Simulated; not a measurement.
# TaN₂ (doublet): PBE, r2SCAN, PBE0, B3LYP, wB97M-V, B2PLYP, RPA-PBE over vertical spin and charge gaps, def2-SVP, part 2 of 3

The steps go on from the part before.

### Step 11. PBE0, charge 0, quartet

File in.yaml:

```yaml
crystal:
  periodic: [false, false, false]
  atoms:
    - {symbol: Ta, position_ang: [0.000000, -0.152029, 0.000000]}
    - {symbol: N, position_ang: [0.000000, 0.982005, -1.329130]}
    - {symbol: N, position_ang: [0.000000, 0.982005, 1.329130]}
basis:
  gaussian: {orbitals: def2-SVP}
magnetization: {spin_polarized: true, initial_magnetization: 3}
hamiltonian: {xc: {name: PBE0}}
output: {orbitals: {seedname: orbitals}}
```

On the command line:

```sh
dft run in.yaml --threads 1 --pin off --events-out ev --progress --plain --max-ram 4096MiB --backend cpu
```

What it wrote, cut to the lines that bear on the results:

```text
Functional definition: PBE0
  name "PBE0"
  cite "Adamo & Barone, J. Chem. Phys. 110, 6158 (1999) doi:10.1063/1.478522"
  cite "Perdew, Burke & Ernzerhof, Phys. Rev. Lett. 77, 3865 (1996) doi:10.1103/PhysRevLett.77.3865"
  parent pbe
[...]
597 factors; integrals over basis functions are off by at most 8.4e-4 eV
[...]
mean field -4519.54042166 eV, -166.0900470414 hartree, gradient 8.2e-6 eV, S^2 3.797751; 3 other end points of the search recorded, 0 dependent functions left out
reference -4519.54045322 eV, -166.0900482014 hartree; 15, 12 occupied and 45, 48 virtual orbitals, 597 factors
Total energy: -4519.54045322 eV, -166.0900482014 hartree
```

It took 4.4 s on 1 thread of AMD EPYC 7R13, shared host.

From the report: ⟨S²⟩ of the determinant 3.798 (pure quartet: 3.75).

From charge 0, doublet: +113.2 kJ/mol.

### Step 12. PBE0, charge 1, singlet

in.yaml, as its differences from that of step 11:

```diff
@@ -8,4 +8,5 @@
   gaussian: {orbitals: def2-SVP}
-magnetization: {spin_polarized: true, initial_magnetization: 3}
+total_charge: 1
+magnetization: {spin_polarized: true, initial_magnetization: 0}
 hamiltonian: {xc: {name: PBE0}}
-output: {orbitals: {seedname: orbitals}}
+output: {forces: true, orbitals: {seedname: orbitals}}
```

The command is unchanged.

What it wrote:

```text
Functional definition: PBE0
  name "PBE0"
  cite "Adamo & Barone, J. Chem. Phys. 110, 6158 (1999) doi:10.1063/1.478522"
  cite "Perdew, Burke & Ernzerhof, Phys. Rev. Lett. 77, 3865 (1996) doi:10.1103/PhysRevLett.77.3865"
  parent pbe
  parameter a = 0.25
  parameter kappa = 0.804
  parameter beta = 0.06672455060314922
  exchange = (1 - a)*pbe_x(kappa = kappa, mu = beta*pi^2/3) + a*exact_x
  correlation = pbe_c(beta = beta)
597 factors; integrals over basis functions are off by at most 8.4e-4 eV
mean field evaluation 1: about -4489.7712 eV, gradient 6.9e1 eV
mean field evaluation 2: about -4260.0130 eV, gradient 2.0e2 eV
mean field evaluation 4: about -4511.3638 eV, gradient 9.0e0 eV
mean field evaluation 8: about -4511.7386 eV, gradient 3.6e-1 eV
mean field evaluation 16: about -4511.8145 eV, gradient 1.5e-4 eV
mean field evaluation 32: about -4511.9170 eV, gradient 7.0e-2 eV
mean field evaluation 64: about -4511.7093 eV, gradient 1.4e0 eV
mean field -4511.91719364 eV, -165.8098985789 hartree, gradient 2.6e-5 eV, S^2 0.497027; 8 other end points of the search recorded, 0 dependent functions left out
the calculation of the forces begins
reference -4511.91723094 eV, -165.8098999499 hartree; 13, 13 occupied and 47, 47 virtual orbitals, 597 factors
Total energy: -4511.91723094 eV, -165.8098999499 hartree
Atom 0 at     0.000000    -0.152029     0.000000 Å, force    -0.000000    -0.770889     0.000001 eV/Å
Atom 1 at     0.000000     0.982005    -1.329130 Å, force     0.000000     0.385445     0.628906 eV/Å
Atom 2 at     0.000000     0.982005     1.329130 Å, force     0.000000     0.385444    -0.628906 eV/Å
Dipole moment:    -0.000000    -0.987229     0.000000 e Å
```

It took 8 s on 1 thread of AMD EPYC 7R13, shared host.

From the report: ⟨S²⟩ of the determinant 0.497 (pure singlet: 0.00).

From charge 0, doublet: +848.7 kJ/mol.

### Step 13. PBE0, charge 1, triplet

in.yaml, as its differences from that of step 12:

```diff
@@ -9,4 +9,4 @@
 total_charge: 1
-magnetization: {spin_polarized: true, initial_magnetization: 0}
+magnetization: {spin_polarized: true, initial_magnetization: 2}
 hamiltonian: {xc: {name: PBE0}}
-output: {forces: true, orbitals: {seedname: orbitals}}
+output: {orbitals: {seedname: orbitals}}
```

Launched as before.

What it wrote, cut to the lines that bear on the results:

```text
Functional definition: PBE0
  name "PBE0"
  cite "Adamo & Barone, J. Chem. Phys. 110, 6158 (1999) doi:10.1063/1.478522"
  cite "Perdew, Burke & Ernzerhof, Phys. Rev. Lett. 77, 3865 (1996) doi:10.1103/PhysRevLett.77.3865"
  parent pbe
[...]
597 factors; integrals over basis functions are off by at most 8.4e-4 eV
[...]
mean field -4511.60408752 eV, -165.7983921413 hartree, gradient 6.6e-6 eV, S^2 2.113473; 4 other end points of the search recorded, 0 dependent functions left out
reference -4511.60412423 eV, -165.7983934902 hartree; 14, 12 occupied and 46, 48 virtual orbitals, 597 factors
Total energy: -4511.60412423 eV, -165.7983934902 hartree
```

Run time: 4.7 s. Hardware: 1 thread of AMD EPYC 7R13, shared host.

From the report: ⟨S²⟩ of the determinant 2.113 (pure triplet: 2.00).

From charge 0, doublet: +878.9 kJ/mol.

### Step 14. B3LYP, charge 0, doublet

in.yaml, as its differences from that of step 13:

```diff
@@ -8,5 +8,3 @@
   gaussian: {orbitals: def2-SVP}
-total_charge: 1
-magnetization: {spin_polarized: true, initial_magnetization: 2}
-hamiltonian: {xc: {name: PBE0}}
-output: {orbitals: {seedname: orbitals}}
+magnetization: {spin_polarized: true, initial_magnetization: 1}
+hamiltonian: {xc: {name: B3LYP}}
```

Launched as before.

What it wrote, cut to the lines that bear on the results:

```text
Functional definition: B3LYP
  name "B3LYP"
  cite "Stephens, Devlin, Chabalowski & Frisch, J. Phys. Chem. 98, 11623 (1994) doi:10.1021/j100096a001"
  cite "Becke, Phys. Rev. A 38, 3098 (1988) doi:10.1103/PhysRevA.38.3098"
  cite "Lee, Yang & Parr, Phys. Rev. B 37, 785 (1988) doi:10.1103/PhysRevB.37.785"
  cite "Vosko, Wilk & Nusair, Can. J. Phys. 58, 1200 (1980) doi:10.1139/p80-159"
[...]
597 factors; integrals over basis functions are off by at most 8.4e-4 eV
[...]
mean field -4525.09227105 eV, -166.2940737433 hartree, gradient 4.6e-5 eV, S^2 0.792082; 0 other end points of the search recorded, 0 dependent functions left out
reference -4525.09247781 eV, -166.2940813417 hartree; 14, 13 occupied and 46, 47 virtual orbitals, 597 factors
Total energy: -4525.09247781 eV, -166.2940813417 hartree
```

Run time: 2.3 s. Hardware: 1 thread of AMD EPYC 7R13, shared host.

From the report: ⟨S²⟩ of the determinant 0.792 (pure doublet: 0.75).

### Step 15. B3LYP, charge 0, quartet

in.yaml, as its differences from that of step 14:

```diff
@@ -8,3 +8,3 @@
   gaussian: {orbitals: def2-SVP}
-magnetization: {spin_polarized: true, initial_magnetization: 1}
+magnetization: {spin_polarized: true, initial_magnetization: 3}
 hamiltonian: {xc: {name: B3LYP}}
```

Launched as before.

What it wrote, cut to the lines that bear on the results:

```text
Functional definition: B3LYP
  name "B3LYP"
  cite "Stephens, Devlin, Chabalowski & Frisch, J. Phys. Chem. 98, 11623 (1994) doi:10.1021/j100096a001"
  cite "Becke, Phys. Rev. A 38, 3098 (1988) doi:10.1103/PhysRevA.38.3098"
  cite "Lee, Yang & Parr, Phys. Rev. B 37, 785 (1988) doi:10.1103/PhysRevB.37.785"
  cite "Vosko, Wilk & Nusair, Can. J. Phys. 58, 1200 (1980) doi:10.1139/p80-159"
[...]
597 factors; integrals over basis functions are off by at most 8.4e-4 eV
[...]
mean field -4523.93862930 eV, -166.2516781910 hartree, gradient 5.7e-6 eV, S^2 3.794706; 3 other end points of the search recorded, 0 dependent functions left out
reference -4523.93883744 eV, -166.2516858399 hartree; 15, 12 occupied and 45, 48 virtual orbitals, 597 factors
Total energy: -4523.93883744 eV, -166.2516858399 hartree
```

It took 4.2 s on 1 thread of AMD EPYC 7R13, shared host.

From the report: ⟨S²⟩ of the determinant 3.795 (pure quartet: 3.75).

From charge 0, doublet: +111.3 kJ/mol.

### Step 16. B3LYP, charge 1, singlet

in.yaml, as its differences from that of step 15:

```diff
@@ -8,3 +8,4 @@
   gaussian: {orbitals: def2-SVP}
-magnetization: {spin_polarized: true, initial_magnetization: 3}
+total_charge: 1
+magnetization: {spin_polarized: true, initial_magnetization: 0}
 hamiltonian: {xc: {name: B3LYP}}
```

Same command.

What it wrote, cut to the lines that bear on the results:

```text
Functional definition: B3LYP
  name "B3LYP"
  cite "Stephens, Devlin, Chabalowski & Frisch, J. Phys. Chem. 98, 11623 (1994) doi:10.1021/j100096a001"
  cite "Becke, Phys. Rev. A 38, 3098 (1988) doi:10.1103/PhysRevA.38.3098"
  cite "Lee, Yang & Parr, Phys. Rev. B 37, 785 (1988) doi:10.1103/PhysRevB.37.785"
  cite "Vosko, Wilk & Nusair, Can. J. Phys. 58, 1200 (1980) doi:10.1139/p80-159"
[...]
597 factors; integrals over basis functions are off by at most 8.4e-4 eV
[...]
mean field -4516.29623647 eV, -165.9708254349 hartree, gradient 1.5e-5 eV, S^2 0.352124; 7 other end points of the search recorded, 0 dependent functions left out
reference -4516.29646021 eV, -165.9708336570 hartree; 13, 13 occupied and 47, 47 virtual orbitals, 597 factors
Total energy: -4516.29646021 eV, -165.9708336570 hartree
```

It took 8 s on 1 thread of AMD EPYC 7R13, shared host.

From the report: ⟨S²⟩ of the determinant 0.352 (pure singlet: 0.00).

From charge 0, doublet: +848.7 kJ/mol.

### Step 17. B3LYP, charge 1, triplet

in.yaml, as its differences from that of step 16:

```diff
@@ -9,3 +9,3 @@
 total_charge: 1
-magnetization: {spin_polarized: true, initial_magnetization: 0}
+magnetization: {spin_polarized: true, initial_magnetization: 2}
 hamiltonian: {xc: {name: B3LYP}}
```

The command is unchanged.

What it wrote, cut to the lines that bear on the results:

```text
Functional definition: B3LYP
  name "B3LYP"
  cite "Stephens, Devlin, Chabalowski & Frisch, J. Phys. Chem. 98, 11623 (1994) doi:10.1021/j100096a001"
  cite "Becke, Phys. Rev. A 38, 3098 (1988) doi:10.1103/PhysRevA.38.3098"
  cite "Lee, Yang & Parr, Phys. Rev. B 37, 785 (1988) doi:10.1103/PhysRevB.37.785"
  cite "Vosko, Wilk & Nusair, Can. J. Phys. 58, 1200 (1980) doi:10.1139/p80-159"
[...]
597 factors; integrals over basis functions are off by at most 8.4e-4 eV
[...]
mean field -4515.91106992 eV, -165.9566708251 hartree, gradient 5.6e-6 eV, S^2 2.088111; 4 other end points of the search recorded, 0 dependent functions left out
reference -4515.91129521 eV, -165.9566791044 hartree; 14, 12 occupied and 46, 48 virtual orbitals, 597 factors
Total energy: -4515.91129521 eV, -165.9566791044 hartree
```

Run time: 3.2 s. Hardware: 1 thread of AMD EPYC 7R13, shared host.

From the report: ⟨S²⟩ of the determinant 2.088 (pure triplet: 2.00).

From charge 0, doublet: +885.8 kJ/mol.

### Step 18. wB97M-V, charge 0, doublet

in.yaml, as its differences from that of step 17:

```diff
@@ -8,4 +8,4 @@
   gaussian: {orbitals: def2-SVP}
-total_charge: 1
-magnetization: {spin_polarized: true, initial_magnetization: 2}
-hamiltonian: {xc: {name: B3LYP}}
+magnetization: {spin_polarized: true, initial_magnetization: 1}
+hamiltonian: {xc: {name: wB97M-V}}
+output: {orbitals: {seedname: orbitals}}
```

The command is unchanged.

What it wrote, cut to the lines that bear on the results:

```text
Functional definition: wB97M-V
  name "wB97M-V"
  cite "Mardirossian & Head-Gordon, J. Chem. Phys. 144, 214110 (2016) doi:10.1063/1.4952647"
  cite "Becke, J. Chem. Phys. 107, 8554 (1997) doi:10.1063/1.475007"
  cite "Vydrov & Van Voorhis, J. Chem. Phys. 133, 244103 (2010) doi:10.1063/1.3521275"
  # Of w^i u^j: cxij and so on, Table III.
[...]
  gx(w, u) = 1 - cx + cx01*u + cx10*w
[...]
597 factors; integrals over basis functions are off by at most 8.4e-4 eV
140 factors; integrals over basis functions are off by at most 1.3e-4 eV
[...]
mean field -4520.84718494 eV, -166.1380697062 hartree, gradient 7.0e-5 eV, S^2 0.815191; 2 other end points of the search recorded, 0 dependent functions left out
reference -4520.84723124 eV, -166.1380714076 hartree; 14, 13 occupied and 46, 47 virtual orbitals, 597 factors
Total energy: -4520.84723124 eV, -166.1380714076 hartree
```

Wall time 11 s (1 thread of AMD EPYC 7R13, shared host); peak memory 0.33 GiB.

From the report: ⟨S²⟩ of the determinant 0.815 (pure doublet: 0.75).

### Step 19. wB97M-V, charge 0, quartet

in.yaml, as its differences from that of step 18:

```diff
@@ -8,3 +8,3 @@
   gaussian: {orbitals: def2-SVP}
-magnetization: {spin_polarized: true, initial_magnetization: 1}
+magnetization: {spin_polarized: true, initial_magnetization: 3}
 hamiltonian: {xc: {name: wB97M-V}}
```

The command is unchanged.

What it wrote, cut to the lines that bear on the results:

```text
Functional definition: wB97M-V
  name "wB97M-V"
  cite "Mardirossian & Head-Gordon, J. Chem. Phys. 144, 214110 (2016) doi:10.1063/1.4952647"
  cite "Becke, J. Chem. Phys. 107, 8554 (1997) doi:10.1063/1.475007"
  cite "Vydrov & Van Voorhis, J. Chem. Phys. 133, 244103 (2010) doi:10.1063/1.3521275"
  # Of w^i u^j: cxij and so on, Table III.
[...]
  gx(w, u) = 1 - cx + cx01*u + cx10*w
[...]
597 factors; integrals over basis functions are off by at most 8.4e-4 eV
140 factors; integrals over basis functions are off by at most 1.3e-4 eV
[...]
mean field -4519.60571369 eV, -166.0924464794 hartree, gradient 7.1e-6 eV, S^2 3.818479; 3 other end points of the search recorded, 0 dependent functions left out
reference -4519.60576084 eV, -166.0924482119 hartree; 15, 12 occupied and 45, 48 virtual orbitals, 597 factors
Total energy: -4519.60576084 eV, -166.0924482119 hartree
```

Wall time 20 s (1 thread of AMD EPYC 7R13, shared host); peak memory 0.34 GiB.

From the report: ⟨S²⟩ of the determinant 3.818 (pure quartet: 3.75).

From charge 0, doublet: +119.8 kJ/mol.

### Step 20. wB97M-V, charge 1, singlet

in.yaml, as its differences from that of step 19:

```diff
@@ -8,4 +8,5 @@
   gaussian: {orbitals: def2-SVP}
-magnetization: {spin_polarized: true, initial_magnetization: 3}
+total_charge: 1
+magnetization: {spin_polarized: true, initial_magnetization: 0}
 hamiltonian: {xc: {name: wB97M-V}}
-output: {orbitals: {seedname: orbitals}}
+output: {forces: true, orbitals: {seedname: orbitals}}
```

Same command.

What it wrote:

```text
Functional definition: wB97M-V
  name "wB97M-V"
  cite "Mardirossian & Head-Gordon, J. Chem. Phys. 144, 214110 (2016) doi:10.1063/1.4952647"
  cite "Becke, J. Chem. Phys. 107, 8554 (1997) doi:10.1063/1.475007"
  cite "Vydrov & Van Voorhis, J. Chem. Phys. 133, 244103 (2010) doi:10.1063/1.3521275"
  # Of w^i u^j: cxij and so on, Table III.
  parameter omega = 0.3/bohr
  parameter cx = 0.15
  parameter cx01 = 1.007
  parameter cx10 = 0.259
  parameter css00 = 0.443
  parameter css04 = -1.437
  parameter css10 = -4.535
  parameter css20 = -3.390
  parameter css43 = 4.278
  parameter cos00 = 1.000
  parameter cos10 = 1.358
  parameter cos20 = 2.924
  parameter cos21 = -8.812
  parameter cos60 = -1.390
  parameter cos61 = 9.142
  parameter b = 6.0
  parameter c = 0.01
  gx(w, u) = 1 - cx + cx01*u + cx10*w
  gss(w, u) = css00 + css04*u^4 + css10*w + css20*w^2 + css43*w^4*u^3
  gos(w, u) = cos00 + cos10*w + (cos20 + cos21*u)*w^2 + (cos60 + cos61*u)*w^6
  exchange = spin_sum(e_x_unif_sr(omega)*gx(b97_w, b97_u_x)) + cx*exact_x_sr(omega) + exact_x_lr(omega)
  correlation = spin_sum(e_c_pw_mod_same_spin*gss(b97_w, b97_u_same))
      + integral(e_c_pw_mod_opposite_spin*gos(b97_w_opposite, b97_u_opposite)) + vv10(b, c)
597 factors; integrals over basis functions are off by at most 8.4e-4 eV
140 factors; integrals over basis functions are off by at most 1.3e-4 eV
mean field evaluation 1: about -4492.4337 eV, gradient 6.4e1 eV
mean field evaluation 2: about -4367.0800 eV, gradient 1.7e2 eV
mean field evaluation 4: about -4512.0286 eV, gradient 3.7e0 eV
mean field evaluation 8: about -4512.1407 eV, gradient 1.6e-1 eV
mean field evaluation 16: about -4512.1419 eV, gradient 1.0e-3 eV
mean field evaluation 32: about -4512.1994 eV, gradient 1.2e-3 eV
mean field evaluation 64: about -4512.1994 eV, gradient 2.2e-5 eV
mean field -4512.19935624 eV, -165.8202678631 hartree, gradient 2.2e-5 eV, S^2 0.365380; 8 other end points of the search recorded, 0 dependent functions left out
the calculation of the forces begins
reference -4512.19941288 eV, -165.8202699448 hartree; 13, 13 occupied and 47, 47 virtual orbitals, 597 factors
Total energy: -4512.19941288 eV, -165.8202699448 hartree
Atom 0 at     0.000000    -0.152029     0.000000 Å, force    -0.000000    -0.869354     0.000000 eV/Å
Atom 1 at     0.000000     0.982005    -1.329130 Å, force     0.000000     0.434677     0.760747 eV/Å
Atom 2 at     0.000000     0.982005     1.329130 Å, force    -0.000000     0.434677    -0.760747 eV/Å
Dipole moment:    -0.000000    -1.066730    -0.000000 e Å
```

Run time: 30 s. Hardware: 1 thread of AMD EPYC 7R13, shared host; peak memory 0.33 GiB.

From the report: ⟨S²⟩ of the determinant 0.365 (pure singlet: 0.00).

From charge 0, doublet: +834.4 kJ/mol.

(Part 2 of 3 ends here.)
